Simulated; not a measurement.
# ScAl: one atom moved over a plane

Aim: for ScAl, map the energy of atom 2 (Al) over a plane.

Program: an electronic-structure code. Level of theory: DFT PBEsol, scalar-relativistic, plane waves, PAW. These are calculated values, not measurements.

## 1. The structure to begin with

The structure is cubic, space group Pm-3m (No. 221). Conventional cell: a = 3.370 Å, b = 3.370 Å, c = 3.370 Å, α = 90.00°, β = 90.00°, γ = 90.00°. Around Sc (site symmetry m-3m) lie 8 Al at 2.92 Å. Al (site symmetry m-3m) is surrounded by 8 Sc at 2.92 Å.

As a file:

```cif
data_structure
_symmetry_space_group_name_H-M 'Pm-3m'
_symmetry_Int_Tables_number 221
_cell_length_a 3.3703
_cell_length_b 3.3703
_cell_length_c 3.3703
_cell_angle_alpha 90.000
_cell_angle_beta 90.000
_cell_angle_gamma 90.000
_cell_volume 38.28
loop_
_atom_site_label
_atom_site_type_symbol
_atom_site_symmetry_multiplicity
_atom_site_Wyckoff_symbol
_atom_site_fract_x
_atom_site_fract_y
_atom_site_fract_z
_atom_site_occupancy
Sc1 Sc 1 b 0.50000 0.50000 0.50000 1
Al1 Al 1 a 0.00000 0.00000 0.00000 1
```

It goes back to an entry of the Materials Project, which need not be the stable form.

The cell is taken as given, not relaxed at this level.

## 2. Zero of energy

The reference gives a free energy of -2636.8501 eV, pressure -1.77 GPa, largest force 0.000 eV/Å and gap on the mesh none (metal). It was computed beforehand with the settings of the runs below.

## 3. Setting up one atom moved over a plane

Atom 2 (Al) is moved by p along (1.000, 0.000, 0.000) and q along (0.000, 0.000, 1.000) (Å), all else fixed; its images in the other cells move with it. Points alike by symmetry are run once.

## 4. At p = -0.600, q = -0.600

Contents of input.yaml:

```yaml
crystal:
  lattice:
    - [3.37034897, 0.0, 0.0]
    - [0.0, 3.37034897, 0.0]
    - [0.0, 0.0, 3.37034897]
  atoms:
    - { symbol: Sc, position: [0.5, 0.5, 0.5] }
    - { symbol: Al, position: [-0.1780231084, 0.0, -0.1780231084] }
basis:
  ecutwfc: 420
kpoints:
  mp_grid: { grid: [14, 14, 14] }
hamiltonian:
  xc: pbesol
scf:
  occupations: { method: gaussian, width: 0.15 }
output:
  forces: true
  stress: true
  eigenvalues: true
```

Command:

```console
> dft run input.yaml --threads 1 --pin off --max-ram 2560MiB --backend cpu --events-out ev --progress --plain --runs-dir out
```

The program printed:

```text
Warning: RAYON_NUM_THREADS=1 ignored (pool sized by the plan → 1); use --threads N
Engine: dft, x86_64-unknown-linux-gnu
Pseudopotentials: kind: paw
Pseudopotential: Sc, paw, valence charge 11, recommended cutoff 420 eV (normal), Sc.paw
Pseudopotential: Al, paw, valence charge 3, recommended cutoff 420 eV (normal), Al.paw
Functional definition: PBEsol
  exchange = pbesol_x
  correlation = pbesol_c
Crystal: 2 atoms, lattice volume = 38.285 Å³
Basis set: ecut = 420 eV, 739 PW (Γ), exchange–correlation on 48×48×48 points (8 copies of the dense FFT grid, shifted against one another)
Bands: 11, of which v1, the nominal top of the filled ones, is band 7 counted from 1 (6 counted from 0)
Symmetry: 4 space group operations
Space group: Amm2 (ITA 38), of the structure as read, at distance tolerance 3.4e-5 Å
k-points: 456 of 2744 (time reversal used)
Non-local potential: Sc, projectors of the file, l = 0: 3, l = 1: 2, l = 2: 3, l = 3: 1
Non-local potential: Al, projectors of the file, l = 0: 2, l = 1: 2, l = 2: 1
PAW form: soft (Blöchl's): semilocal exchange-correlation on the pseudo side does not see the compensation charge
PAW frozen core: Sc, regenerated for the run's functional, and the local potential with it (the file was generated under x = pbe(κ = 0.804, μ = 0.2195149727645171), c = pbe(β = 0.06672455060314922))
PAW frozen core: Al, regenerated for the run's functional, and the local potential with it (the file was generated under x = pbe(κ = 0.804, μ = 0.2195149727645171), c = pbe(β = 0.06672455060314922))
PAW one-centre angular grid: Sc, 590 points (default); XC on 64 Gauss nodes
PAW one-centre angular grid: Al, 110 points (default); XC on 64 Gauss nodes
Initial density: superposition of atomic densities (neutral atoms: chi_scale 0, normalization atom), corrected by the library's trained network
Initial wavefunctions: pseudopotential atomic-orbital guess
Functional: x = pbesol(κ = 0.804, μ = 0.12345679012345678), c = pbesol(β = 0.046)
SCF iter   1: F=—  HF=-2634.594727 eV  |F-HF|=—  |Δ(HF+E_count)|=         —  Δρ=4.16e-3  dr2=6.00e-3  ethr=1.77e-3  ⟨swp⟩=5.0  Hψ=27976  notcnv=0
preconditioner: auto → none  [metal: Δε(μ)=0.016 eV  Ē_g=4.866 eV  σ=0.150 eV  W_gap=0.06  n_scr=6 (ndim 8)  ℏωp=14.7 eV  f_vac=0.000  D(μ)=0.49/eV (n_scr^D=0)  sad-step TF]
SCF iter   2: F=—  HF=-2634.594022 eV  |F-HF|=—  |Δ(HF+E_count)|=   7.05e-4  Δρ=2.43e-3  dr2=2.29e-3  ethr=4.28e-5  ⟨swp⟩=1.0  Hψ=8674  notcnv=0
SCF iter   3: F=—  HF=-2634.593744 eV  |F-HF|=—  |Δ(HF+E_count)|=   2.78e-4  Δρ=1.03e-3  dr2=6.22e-4  ethr=1.64e-5  ⟨swp⟩=2.0  Hψ=6391  notcnv=0
SCF iter   4: F=—  HF=-2634.593561 eV  |F-HF|=—  |Δ(HF+E_count)|=   1.82e-4  Δρ=1.88e-4  dr2=1.01e-5  ethr=4.44e-6  ⟨swp⟩=2.8  Hψ=8186  notcnv=0
SCF iter   5: F=—  HF=-2634.593535 eV  |F-HF|=—  |Δ(HF+E_count)|=   2.62e-5  Δρ=4.31e-5  dr2=9.74e-7  ethr=7.18e-8  ⟨swp⟩=2.0  Hψ=7646  notcnv=0
SCF iter   6: F=-2634.593535 eV  HF=-2634.593535 eV  |F-HF|=1.36e-8  |Δ(HF+E_count)|=   3.28e-7  Δρ=1.07e-5  dr2=3.64e-8  ethr=7.14e-10  ⟨swp⟩=2.5  Hψ=17520  notcnv=0
SCF 1 converged in 6 iterations: F = -2634.593535 eV  dr2 = 3.64e-8
SCF converged after 6 iterations
Free energy (F): -2634.593535 eV
Harris-Foulkes:  -2634.593535 eV  (|F-HF|=1.36e-8)
Internal energy: -2634.588124 eV  (E = F + TS)
E sigma→0 (E₀):  -2634.590829 eV
Entropy (-TS):   -0.005410 eV (-2.705 meV/atom)
Fermi energy:    9.177621 eV
--- Per-component energies (eV) ---
  E_band       = -151.602774
  E_kinetic    = 289.145440
  E_local      = -958.333110  (includes V_loc(G=0)·N_el)
  E_nonlocal   = 98.699227
  E_hartree    = 350.223452
  E_xc         = -144.132906
  E_vxc        = -159.473749  (∫ρ·V_xc dr)
  E_paw        = -1388.647476  (= ΣΔE_a)
  E_vpaw       = -122.085855  (= ΣTr[D̂ρ^β])
  E_aug_tail   = 0.000007  (compensation charges beyond the density's cutoff)
  E_ewald      = -881.690921
  E_core_change = 0.148164  (= ΣΔE_core)
  E_smearing   = -0.005410  (= −TS)
  E_closure    = 0.000000  (closes the sum)
  Σ components = -2634.593535   (vs F -2634.593535, Δ=0.00e0)
--- Forces (eV/Å), atoms counted from 1 ---
  atom   1  Sc    -4.52303172     0.00000000    -4.52303172
  atom   2  Al     4.52300591     0.00000000     4.52300591
  max |Σ_I F_I| component: 2.58e-5 eV/Å
--- Stress (GPa, compression-positive) ---
       12.116581       0.000000      17.199178
        0.000000      28.581448       0.000000
       17.199178       0.000000      12.116581
  P = ⅓ Tr σ = 17.6049 GPa (176.049 kbar)
--- Band table (eV; the first three rows and the last of 456) ---
  k-point 0: bands = ["-39.6189", "-18.4130", "-18.4088", "-18.2829", "1.2036", "8.1536", "8.3398", "10.9840", "11.9833", "12.2919", "14.0923"]
  k-point 1: bands = ["-39.6181", "-18.4176", "-18.4079", "-18.2870", "1.2750", "8.1497", "8.3302", "10.9204", "11.8778", "12.2255", "13.7834"]
  k-point 2: bands = ["-39.6160", "-18.4327", "-18.4055", "-18.2963", "1.4866", "8.0286", "8.3675", "10.7393", "11.6283", "12.1130", "13.1904"]
  k-point 455: bands = ["-39.5725", "-18.5654", "-18.5506", "-18.4199", "6.4631", "6.8495", "7.3635", "9.6373", "11.9753", "12.3316", "12.3664"]
```

Wall time 7.4 s (1 thread of Intel Xeon 6975P-C (Granite Rapids), shared host); peak memory 0.55 GiB.

## 5. At p = -0.600, q = 0.000

Edit input.yaml of step 4 so:

```diff
@@ -7,3 +7,3 @@
     - { symbol: Sc, position: [0.5, 0.5, 0.5] }
-    - { symbol: Al, position: [-0.1780231084, 0.0, -0.1780231084] }
+    - { symbol: Al, position: [-0.1780231084, 0.0, 0.0] }
 basis:
```

Command:

```console
> dft run input.yaml --threads 1 --pin off --max-ram 2560MiB --backend cpu --events-out ev --progress --plain --runs-dir out
```

The program printed:

```text
Warning: RAYON_NUM_THREADS=1 ignored (pool sized by the plan → 1); use --threads N
[... 7 set-up lines as earlier in the session ...]
Crystal: 2 atoms, lattice volume = 38.285 Å³
Basis set: ecut = 420 eV, 739 PW (Γ), exchange–correlation on 48×48×48 points (8 copies of the dense FFT grid, shifted against one another)
Bands: 11, of which v1, the nominal top of the filled ones, is band 7 counted from 1 (6 counted from 0)
Symmetry: 8 space group operations
Space group: P4mm (ITA 99), of the structure as read, at distance tolerance 3.4e-5 Å
k-points: 288 of 2744 (time reversal used)
[... 10 set-up lines as earlier in the session ...]
SCF iter   1: F=—  HF=-2635.999586 eV  |F-HF|=—  |Δ(HF+E_count)|=         —  Δρ=3.28e-3  dr2=4.57e-3  ethr=1.77e-3  ⟨swp⟩=5.0  Hψ=16948  notcnv=0
preconditioner: auto → none  [metal: Δε(μ)=0.008 eV  Ē_g=4.923 eV  σ=0.150 eV  W_gap=0.03  n_scr=6 (ndim 8)  ℏωp=14.7 eV  f_vac=0.000  D(μ)=0.74/eV (n_scr^D=6)  sad-step TF]
SCF iter   2: F=—  HF=-2635.998620 eV  |F-HF|=—  |Δ(HF+E_count)|=   9.67e-4  Δρ=1.97e-3  dr2=1.91e-3  ethr=3.26e-5  ⟨swp⟩=1.0  Hψ=5490  notcnv=0
SCF iter   3: F=—  HF=-2635.998094 eV  |F-HF|=—  |Δ(HF+E_count)|=   5.26e-4  Δρ=6.53e-4  dr2=2.45e-4  ethr=1.36e-5  ⟨swp⟩=2.0  Hψ=4042  notcnv=0
SCF iter   4: F=—  HF=-2635.998023 eV  |F-HF|=—  |Δ(HF+E_count)|=   7.10e-5  Δρ=1.58e-4  dr2=1.20e-5  ethr=1.75e-6  ⟨swp⟩=3.0  Hψ=5412  notcnv=0
SCF iter   5: F=—  HF=-2635.997996 eV  |F-HF|=—  |Δ(HF+E_count)|=   2.67e-5  Δρ=4.49e-5  dr2=6.94e-7  ethr=8.55e-8  ⟨swp⟩=2.7  Hψ=5015  notcnv=0
SCF iter   6: F=-2635.997996 eV  HF=-2635.997996 eV  |F-HF|=1.56e-8  |Δ(HF+E_count)|=   3.29e-7  Δρ=8.50e-6  dr2=2.65e-8  ethr=7.14e-10  ⟨swp⟩=5.0  Hψ=14464  notcnv=0
SCF 1 converged in 6 iterations: F = -2635.997996 eV  dr2 = 2.65e-8
SCF converged after 6 iterations
Free energy (F): -2635.997996 eV
Harris-Foulkes:  -2635.997996 eV  (|F-HF|=1.56e-8)
Internal energy: -2635.989759 eV  (E = F + TS)
E sigma→0 (E₀):  -2635.993877 eV
Entropy (-TS):   -0.008237 eV (-4.118 meV/atom)
Fermi energy:    9.393215 eV
--- Per-component energies (eV) ---
  E_band       = -151.092283
  E_kinetic    = 286.675742
  E_local      = -936.250510  (includes V_loc(G=0)·N_el)
  E_nonlocal   = 96.399037
  E_hartree    = 340.887096
  E_xc         = -143.622785
  E_vxc        = -158.843150  (∫ρ·V_xc dr)
  E_paw        = -1387.718040  (= ΣΔE_a)
  E_vpaw       = -120.846525  (= ΣTr[D̂ρ^β])
  E_aug_tail   = 0.000007  (compensation charges beyond the density's cutoff)
  E_ewald      = -892.508470
  E_core_change = 0.148164  (= ΣΔE_core)
  E_smearing   = -0.008237  (= −TS)
  E_closure    = 0.000000  (closes the sum)
  Σ components = -2635.997996   (vs F -2635.997996, Δ=0.00e0)
--- Forces (eV/Å), atoms counted from 1 ---
  atom   1  Sc    -2.73270936    -0.00000000     0.00000000
  atom   2  Al     2.73271979     0.00000000     0.00000000
  max |Σ_I F_I| component: 1.04e-5 eV/Å
--- Stress (GPa, compression-positive) ---
        1.655125       0.000000       0.000000
        0.000000       9.586387       0.000000
        0.000000       0.000000       9.586387
  P = ⅓ Tr σ = 6.9426 GPa (69.426 kbar)
--- Band table (eV; the first three rows and the last of 288) ---
  k-point 0: bands = ["-39.6152", "-18.3416", "-18.3128", "-18.3128", "1.1190", "8.5875", "8.6099", "11.9444", "11.9444", "11.9679", "13.7029"]
  k-point 1: bands = ["-39.6144", "-18.3409", "-18.3226", "-18.3119", "1.1932", "8.5534", "8.6290", "11.6183", "11.8476", "12.1244", "13.2359"]
  k-point 2: bands = ["-39.6122", "-18.3510", "-18.3376", "-18.3095", "1.4131", "8.3445", "8.7383", "11.1835", "11.6305", "12.1989", "12.6313"]
  k-point 287: bands = ["-39.5701", "-18.4707", "-18.4552", "-18.4552", "6.4478", "7.1740", "7.1740", "9.4041", "11.9773", "11.9773", "12.7954"]
```

It took 5 s on 1 thread of Intel Xeon 6975P-C (Granite Rapids), shared host; peak memory 0.46 GiB.

(Part 1 of 2 ends here.)
